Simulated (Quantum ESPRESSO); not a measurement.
# AlAg (P-6m2) in Quantum ESPRESSO: notebook

One crystal, AlAg, is run at these levels: PBEsol, PBEsol+D3, PBEsol+D3(BJ), PBEsol+rVV10, PBEsol+D4; tasks: relaxation of cell and atoms.

All numbers are computed with Quantum ESPRESSO 7.5; they aren't measurements. Logs are shortened: lines on timing, memory, paths and dates and some standing lists are left out, and cuts for length are marked.

### Step 1. The structure

Symmetry: P-6m2, No. 187, hexagonal system. Conventional cell: a = 2.926 Å, b = 2.926 Å, c = 4.428 Å, α = 90.00°, β = 90.00°, γ = 120.00°. Around Ag (site symmetry -6m2) lie 6 Al at 2.78 Å and 6 Ag at 2.93 Å. Al (site symmetry -6m2) is surrounded by 6 Ag at 2.78 Å and 6 Al at 2.93 Å.

The cell comes from a database or a generator and needn't be the stable form of this composition.

### Step 2. Relaxation of cell and atoms, PBEsol

The input, run.py:

```python
import numpy as np
from ase.calculators.espresso import Espresso, EspressoProfile
from ase.io import read

atoms = read('POSCAR')

input_data = {
    'control': {'calculation': 'scf', 'prefix': 'pwscf', 'outdir': './tmp', 'tprnfor': True, 'tstress': True, 'disk_io': 'low'},
    'system': {'ecutwfc': 56.0, 'ecutrho': 448.0, 'nbnd': 18, 'occupations': 'smearing', 'smearing': 'fd', 'degauss': 0.00367493},
    'electrons': {'conv_thr': 4e-10, 'electron_maxstep': 120, 'mixing_beta': 0.5},
}
pseudopotentials = {'Al': 'al_pbesol_v1.uspp.F.UPF', 'Ag': 'ag_pbesol_v1.4.uspp.F.UPF'}
profile = EspressoProfile(command='mpirun -n 2 pw.x -nk 2', pseudo_dir='pseudo')
dft = Espresso(profile=profile, input_data=input_data, pseudopotentials=pseudopotentials, kpts=(10, 10, 6), koffset=(0, 0, 0))
atoms.calc = dft

from ase.optimize import LBFGS
from ase.filters import FrechetCellFilter
done = LBFGS(FrechetCellFilter(atoms), trajectory='opt.traj').run(fmax=0.02, steps=30)
print('converged', done)
print('cell (A)', np.round(atoms.cell.cellpar(), 5))
print(f'energy {atoms.get_potential_energy():.8f} eV')
print('forces (eV/A)')
print(np.round(atoms.get_forces(), 6))
print('stress (eV/A^3, Voigt)')
print(np.round(atoms.get_stress(), 8))
print(f'Fermi level {dft.get_fermi_level():.4f} eV')
```

The input, POSCAR:

```
AlAg
1.0
    2.9263865524      0.0000000000      0.0000000000
   -1.4631932762      2.5343250957      0.0000000000
    0.0000000000      0.0000000000      4.4276044300
Ag Al
1 1
Direct
    0.6666666667      0.3333333333      0.0000000000
    0.0000000000      0.0000000000      0.5000000000
```

Potentials or basis: GBRV 1.5 PBEsol.

Command:

```sh
OMP_NUM_THREADS=1 python run.py
```

Output:

```text
Step          Energy          fmax
LBFGS:    0    -4112.023104        0.379190
LBFGS:    1    -4112.024975        0.318946
LBFGS:    2    -4112.028450        0.100735
LBFGS:    3    -4112.028755        0.094142
LBFGS:    4    -4112.030628        0.010707
converged True
cell (A) [  2.94027   2.94027   4.32037  90.       90.      120.     ]
energy -4112.03062817 eV
forces (eV/A)
[[-0. -0.  0.]
 [ 0.  0.  0.]]
stress (eV/A^3, Voigt)
[ 0.00025708  0.00025708 -0.00066199  0.          0.         -0.        ]
Fermi level 13.7401 eV
```

espresso.pwi:

```text
&CONTROL
   calculation      = 'scf'
   tstress          = .true.
   tprnfor          = .true.
   outdir           = './tmp'
   prefix           = 'pwscf'
   disk_io          = 'low'
   pseudo_dir       = 'pseudo'
/
&SYSTEM
   nbnd             = 18
   ecutwfc          = 56.0
   ecutrho          = 448.0
   occupations      = 'smearing'
   degauss          = 0.00367493
   smearing         = 'fd'
   ntyp             = 2
   nat              = 2
   ibrav            = 0
/
&ELECTRONS
   electron_maxstep = 120
   conv_thr         = 4e-10
   mixing_beta      = 0.5
/
&IONS
/
&CELL
/
&FCP
/
&RISM
/
ATOMIC_SPECIES
Ag 107.8682 ag_pbesol_v1.4.uspp.F.UPF
Al 26.9815385 al_pbesol_v1.uspp.F.UPF

K_POINTS automatic
10 10 6  0 0 0

CELL_PARAMETERS angstrom
2.94026921585907 0.00000000000000 0.00000000000000
-1.47013460792953 2.54634783492787 0.00000000000000
0.00000000000000 0.00000000000000 4.32037225299823

ATOMIC_POSITIONS angstrom
Ag 1.4701346081 0.8487826116 0.0000000000  
Al 0.0000000000 0.0000000000 2.1601861265
```

espresso.pwo:

```text
This program is part of the open-source Quantum ESPRESSO suite
     for quantum simulation of materials; please cite
         "P. Giannozzi et al., J. Phys.:Condens. Matter 21 395502 (2009);
         "P. Giannozzi et al., J. Phys.:Condens. Matter 29 465901 (2017);
         "P. Giannozzi et al., J. Chem. Phys. 152 154105 (2020);
     in publications or presentations arising from this work. More details at

Warning: card &CELL ignored
Warning: card &FCP ignored
Warning: card &RISM ignored

     Message from routine setup:
     using ibrav=0 with symmetry is DISCOURAGED, use correct ibrav instead

     K-points division:     npool     =       2
     Subspace diagonalization in iterative solution of the eigenvalue problem:
     a serial algorithm will be used

     G-vector sticks info
     --------------------
     sticks:   dense  smooth     PW     G-vecs:    dense   smooth      PW
     Sum         955     475    151                34981    12321    2103

     Using Slab Decomposition

     bravais-lattice index     =            0
     lattice parameter (alat)  =       5.5563  a.u.
     unit-cell volume          =     218.2843 (a.u.)^3
     number of atoms/cell      =            2
     number of atomic types    =            2
     number of electrons       =        22.00
     number of Kohn-Sham states=           18
     kinetic-energy cutoff     =      56.0000  Ry
     charge density cutoff     =     448.0000  Ry
     scf convergence threshold =      4.0E-10
     mixing beta               =       0.5000
     number of iterations used =            8  plain     mixing
     Exchange-correlation= SLA  PW   PSX  PSC
                           (   1   4  10   8   0   0   0)

     celldm(1)=   5.556304  celldm(2)=   0.000000  celldm(3)=   0.000000
     celldm(4)=   0.000000  celldm(5)=   0.000000  celldm(6)=   0.000000

     crystal axes: (cart. coord. in units of alat)
               a(1) = (   1.000000   0.000000   0.000000 )
               a(2) = (  -0.500000   0.866025   0.000000 )
               a(3) = (   0.000000   0.000000   1.469380 )

     reciprocal axes: (cart. coord. in units 2 pi/alat)
               b(1) = (  1.000000  0.577350 -0.000000 )
               b(2) = (  0.000000  1.154701  0.000000 )
               b(3) = (  0.000000 -0.000000  0.680559 )

     PseudoPot. # 1 for Ag read from file:
     ag_pbesol_v1.4.uspp.F.UPF
     Pseudo is Ultrasoft + core correction, Zval = 19.0
     Generated by new atomic code, or converted to UPF format
     Using radial grid of  887 points,  6 beta functions with:
                l(1) =   0
                l(2) =   0
                l(3) =   1
                l(4) =   1
                l(5) =   2
                l(6) =   2
     Q(r) pseudized with  6 coefficients,  rinner =    1.300   1.300   1.300
                                                       1.300   1.300

     PseudoPot. # 2 for Al read from file:
     al_pbesol_v1.uspp.F.UPF
     Pseudo is Ultrasoft + core correction, Zval =  3.0
     Generated by new atomic code, or converted to UPF format
     Using radial grid of  893 points,  3 beta functions with:
                l(1) =   0
                l(2) =   1
                l(3) =   2
     Q(r) pseudized with  8 coefficients,  rinner =    0.900   0.900   0.900
                                                       0.900   0.900

     atomic species   valence    mass     pseudopotential
     Ag               19.00   107.86820     Ag( 1.00)
     Al                3.00    26.98154     Al( 1.00)

     12 Sym. Ops. (no inversion) found

   Cartesian axes

     site n.     atom                  positions (alat units)
         1        Ag     tau(   1) = (   0.5000000   0.2886751   0.0000000  )
         2        Al     tau(   2) = (   0.0000000   0.0000000   0.7346899  )

     number of k points=    56  Fermi-Dirac smearing, width (Ry)=  0.0037
                       cart. coord. in units 2pi/alat
        k(    1) = (   0.0000000   0.0000000   0.0000000), wk =   0.0033333
        k(    2) = (   0.0000000   0.0000000   0.1134265), wk =   0.0066667
        k(    3) = (   0.0000000   0.0000000   0.2268531), wk =   0.0066667
        k(    4) = (   0.0000000   0.0000000  -0.3402796), wk =   0.0033333
        k(    5) = (   0.0000000   0.1154701   0.0000000), wk =   0.0200000
        k(    6) = (   0.0000000   0.1154701   0.1134265), wk =   0.0400000
[... 48 lines left out ...]
        k(   55) = (   0.3000000   0.5196152   0.2268531), wk =   0.0400000
        k(   56) = (   0.3000000   0.5196152  -0.3402796), wk =   0.0200000

     Dense  grid:    34981 G-vectors     FFT dimensions: (  40,  40,  60)

     Smooth grid:    12321 G-vectors     FFT dimensions: (  27,  27,  40)

     Initial potential from superposition of free atoms

     starting charge      21.4976, renormalised to      22.0000
     Starting wfcs are   17 randomized atomic wfcs +    1 random wfcs

     Self-consistent Calculation

     iteration #  1     ecut=    56.00 Ry     beta= 0.50
     Davidson diagonalization with overlap
     ethr =  1.00E-02,  avg # of iterations =  4.8

     total energy              =    -300.61184653 Ry
     estimated scf accuracy    <       3.18821575 Ry

     iteration #  2     ecut=    56.00 Ry     beta= 0.50
     Davidson diagonalization with overlap
     ethr =  1.00E-02,  avg # of iterations =  2.0

     total energy              =    -301.97839135 Ry
     estimated scf accuracy    <       2.37790927 Ry

     iteration #  3     ecut=    56.00 Ry     beta= 0.50
     Davidson diagonalization with overlap
     ethr =  1.00E-02,  avg # of iterations =  1.4
[... 36 lines left out ...]
     total energy              =    -302.22870313 Ry
     estimated scf accuracy    <       0.00000011 Ry

     iteration #  9     ecut=    56.00 Ry     beta= 0.50
     Davidson diagonalization with overlap
     ethr =  4.96E-10,  avg # of iterations =  1.9

     total energy              =    -302.22870314 Ry
     estimated scf accuracy    <          6.6E-09 Ry

     iteration # 10     ecut=    56.00 Ry     beta= 0.50
     Davidson diagonalization with overlap
     ethr =  3.00E-11,  avg # of iterations =  1.9

     End of self-consistent calculation

          k = 0.0000 0.0000 0.0000 (  1555 PWs)   bands (ev):

   -79.3279 -42.8927 -42.7269 -42.7269   3.2356   6.8282   8.0834   8.0834
     8.8369   8.8369  11.1654  14.4682  24.4339  24.4339  25.4328  25.4328
    26.2407  29.5040

          k = 0.0000 0.0000 0.1134 (  1561 PWs)   bands (ev):

   -79.3279 -42.8929 -42.7269 -42.7269   3.4753   6.7814   8.0852   8.0852
     8.8256   8.8256   9.8763  16.1385  24.6660  24.6660  25.3754  25.3754
    26.2652  28.7842

          k = 0.0000 0.0000 0.2269 (  1550 PWs)   bands (ev):

   -79.3279 -42.8931 -42.7269 -42.7269   4.1517   6.4880   8.0889   8.0889
     8.3067   8.8033   8.8033  18.9417  24.9008  24.9008  25.5697  25.6675
    25.6675  27.9130
[... 91 lines left out ...]
          k = 0.0000 0.4619 0.2269 (  1534 PWs)   bands (ev):

   -79.3198 -42.8820 -42.8185 -42.7502   6.3135   6.8486   7.8949   8.4925
     9.4928   9.5038  11.4915  14.1414  17.3316  20.8156  21.5461  23.2259
    24.7489  26.7062

          k = 0.0000 0.4619-0.3403 (  1522 PWs)   bands (ev):

   -79.3198 -42.8820 -42.8185 -42.7502   6.2731   6.8569   8.3719   8.4739
     9.4934   9.6132  10.6719  14.2904  16.7145  21.5046  21.6354  23.6447
    25.1280  26.8342

          k = 0.0000-0.5774 0.0000 (  1542 PWs)   bands (ev):

   -79.3190 -42.8805 -42.8282 -42.7527   6.5435   7.0765   7.3585   8.5200
     9.2996   9.6681  11.8852  16.7379  17.8286  19.4717  19.8314  20.9008
    22.7558  28.9851

          k = 0.0000-0.5774 0.1134 (  1536 PWs)   bands (ev):

   -79.3190 -42.8806 -42.8282 -42.7527   6.6169   6.8513   7.5096   8.5001
     9.6683   9.8091  11.6041  15.9190  16.4925  19.7721  20.9975  22.3982
    22.8990  26.5148

          k = 0.0000-0.5774 0.2269 (  1538 PWs)   bands (ev):

   -79.3190 -42.8808 -42.8282 -42.7527   6.5136   6.7440   7.9962   8.4607
     9.6686  10.7532  11.0248  14.4426  15.2229  20.5950  21.5236  24.0936
    24.4282  25.5001

          k = 0.0000-0.5774-0.3403 (  1520 PWs)   bands (ev):

   -79.3190 -42.8808 -42.8282 -42.7526   6.3876   6.7833   8.4400   8.4414
     9.6689  10.1953  12.0533  13.1553  14.9239  21.3510  21.4605  23.2533
    25.3538  28.2756

          k = 0.1000 0.1732 0.0000 (  1557 PWs)   bands (ev):

   -79.3255 -42.8895 -42.7535 -42.7345   3.9254   7.2054   7.8583   8.1073
     8.4930   8.7355  12.5001  14.8319  20.2130  20.5292  26.1083  26.5489
    26.8709  28.9403

          k = 0.1000 0.1732 0.1134 (  1556 PWs)   bands (ev):

   -79.3255 -42.8896 -42.7535 -42.7345   4.1474   7.1790   7.8617   8.0704
     8.4978   8.7208  11.0098  16.7077  20.4097  20.6867  25.8767  26.2434
    26.7355  27.6251

          k = 0.1000 0.1732 0.2269 (  1549 PWs)   bands (ev):
[... 167 lines left out ...]
          k = 0.3000 0.5196 0.2269 (  1553 PWs)   bands (ev):

   -79.3181 -42.8795 -42.8067 -42.7879   7.0171   7.5455   7.7365   8.1760
     8.2410  11.6080  13.3279  14.1015  15.4156  17.2555  17.8207  24.7689
    26.8165  28.0225

          k = 0.3000 0.5196-0.3403 (  1550 PWs)   bands (ev):

   -79.3181 -42.8796 -42.8067 -42.7879   6.9304   7.5109   7.7281   8.2485
     8.4907  11.4692  14.0811  14.0949  15.0743  16.4373  16.9718  26.9301
    28.0760  28.9226

     the Fermi energy is    13.7401 ev

!    total energy              =    -302.22870314 Ry
     estimated scf accuracy    <          3.9E-11 Ry
     smearing contrib. (-TS)   =      -0.00018567 Ry
     internal energy E=F+TS    =    -302.22851747 Ry

     The total energy is F=E-TS. E is the sum of the following terms:
     one-electron contribution =    -193.36215298 Ry
     hartree contribution      =     105.14717154 Ry
     xc contribution           =     -32.96230598 Ry
     ewald contribution        =    -181.05123005 Ry

     convergence has been achieved in  10 iterations

     Forces acting on atoms (cartesian axes, Ry/au):

     atom    1 type  1   force =    -0.00000000   -0.00000000    0.00000000
     atom    2 type  2   force =     0.00000000    0.00000000    0.00000000

     Total force =     0.000000     Total SCF correction =     0.000000

     Computing stress (Cartesian axis) and pressure

          total   stress  (Ry/bohr**3)                   (kbar)     P=        0.08
  -0.00000280   0.00000000  -0.00000000           -0.41        0.00       -0.00
   0.00000000  -0.00000280  -0.00000000            0.00       -0.41       -0.00
   0.00000000   0.00000000   0.00000721            0.00        0.00        1.06

=------------------------------------------------------------------------------=
   JOB DONE.
=------------------------------------------------------------------------------=
```

It took 35 s on 2 MPI ranks of AMD EPYC 9R45 (Zen 5), shared host; peak memory 0.28 GiB.

Results:

```yaml
Free_energy: -4112.0310 eV
Relaxed_volume: 16.17 Å³/atom
Relaxed_cell: a = 2.940 Å, b = 2.940 Å, c = 4.320 Å, α = 90.00°, β = 90.00°, γ = 120.00°
Space_group_after_relaxing_to_0.05_Å: P-6m2 (No. 187)
Energy_gained_by_relaxing: 3.8 meV/atom
Ionic_steps: 5
Pressure_after_relaxing: 0.0 GPa
Band_gap_on_the_k_mesh: none (metal or under the smearing width)
```

Step by step:
| step | energy change (eV) | largest force (eV/Å) | pressure (GPa) | volume (Å³) |
| --- | --- | --- | --- | --- |
| 1 | 0.0000 | 0.0000 | -1.81 | 32.84 |
| 2 | -0.0019 | 0.0000 | -1.40 | 32.71 |
| 3 | -0.0053 | 0.0000 | 0.54 | 32.14 |
| 4 | -0.0057 | 0.0000 | 0.52 | 32.15 |
| 5 | -0.0075 | 0.0000 | 0.01 | 32.35 |

Final structure:
```
Ag Al
1.0
     2.94027    0.00000    0.00000
    -1.47013    2.54635    0.00000
     0.00000    0.00000    4.32037
Ag Al
1 1
Direct
  0.66667 0.33333 0.00000
  0.00000 0.00000 0.50000
```

### Step 3. Relaxation of cell and atoms, PBEsol+D3

Edit run.py of step 2 so:

```diff
@@ -8,3 +8,3 @@
     'control': {'calculation': 'scf', 'prefix': 'pwscf', 'outdir': './tmp', 'tprnfor': True, 'tstress': True, 'disk_io': 'low'},
-    'system': {'ecutwfc': 56.0, 'ecutrho': 448.0, 'nbnd': 18, 'occupations': 'smearing', 'smearing': 'fd', 'degauss': 0.00367493},
+    'system': {'ecutwfc': 56.0, 'ecutrho': 448.0, 'nbnd': 18, 'occupations': 'smearing', 'smearing': 'fd', 'degauss': 0.00367493, 'vdw_corr': 'grimme-d3', 'dftd3_version': 3},
     'electrons': {'conv_thr': 4e-10, 'electron_maxstep': 120, 'mixing_beta': 0.5},
```

POSCAR is that of step 2.

Potentials or basis: GBRV 1.5 PBEsol.

Command:

```sh
OMP_NUM_THREADS=1 python run.py
```

Wall time 59 s (2 MPI ranks of AMD EPYC 9R45 (Zen 5), shared host); peak memory 0.3 GiB.

It converged, with:

| Property | Result |
| --- | --- |
| Free energy | -4112.5745 eV |
| Relaxed volume | 15.77 Å³/atom |
| Relaxed cell | a = 2.912 Å, b = 2.912 Å, c = 4.295 Å, α = 90.00°, β = 90.00°, γ = 120.00° |
| Space group after relaxing (to 0.05 Å) | P-6m2 (No. 187) |
| Energy gained by relaxing | 11.0 meV/atom |
| Ionic steps | 8 |
| Pressure after relaxing | 0.0 GPa |
| Band gap on the k mesh | none (metal or under the smearing width) |

Step by step:
| step | energy change (eV) | largest force (eV/Å) | pressure (GPa) | volume (Å³) |
| --- | --- | --- | --- | --- |
| 1 | 0.0000 | 0.0000 | -4.46 | 32.84 |
| 2 | -0.0082 | 0.0000 | -3.51 | 32.52 |
| 3 | -0.0200 | 0.0000 | 0.49 | 31.36 |
| 4 | -0.0204 | 0.0000 | 0.20 | 31.43 |
| 5 | -0.0211 | 0.0000 | -0.15 | 31.54 |
| 6 | -0.0218 | 0.0000 | -0.32 | 31.61 |
| 7 | -0.0220 | 0.0000 | -0.19 | 31.58 |
| 8 | -0.0219 | 0.0000 | -0.04 | 31.54 |

Final structure:
```cif
data_structure
_symmetry_space_group_name_H-M 'P 1'
_symmetry_Int_Tables_number 1
_cell_length_a 2.9122
_cell_length_b 2.9122
_cell_length_c 4.2947
_cell_angle_alpha 90.000
_cell_angle_beta 90.000
_cell_angle_gamma 120.000
_cell_volume 31.54
loop_
_atom_site_label
_atom_site_type_symbol
_atom_site_fract_x
_atom_site_fract_y
_atom_site_fract_z
_atom_site_occupancy
Ag1 Ag 0.66667 0.33333 0.00000 1
Al1 Al 0.00000 0.00000 0.50000 1
```

Levels at points of the mesh, in eV from the Fermi level:
```csv
k point,band 9,band 10,band 11,band 12,band 13,band 14
"(0.00, 0.00, 0.00)",-4.96,-4.96,-2.68,0.74,10.92,10.92
"(0.00, 0.00, -0.50)",-5.75,-5.00,-5.00,7.20,10.45,11.40
"(0.00, -0.50, 0.00)",-4.51,-4.09,-1.82,3.00,4.11,5.87
"(0.00, -0.50, -0.50)",-4.09,-3.62,-1.75,-0.53,1.27,7.80
```

Caveat: pairwise dispersion overbinds metals, which lowers pressure and volume.

[end of part 1 of 2]
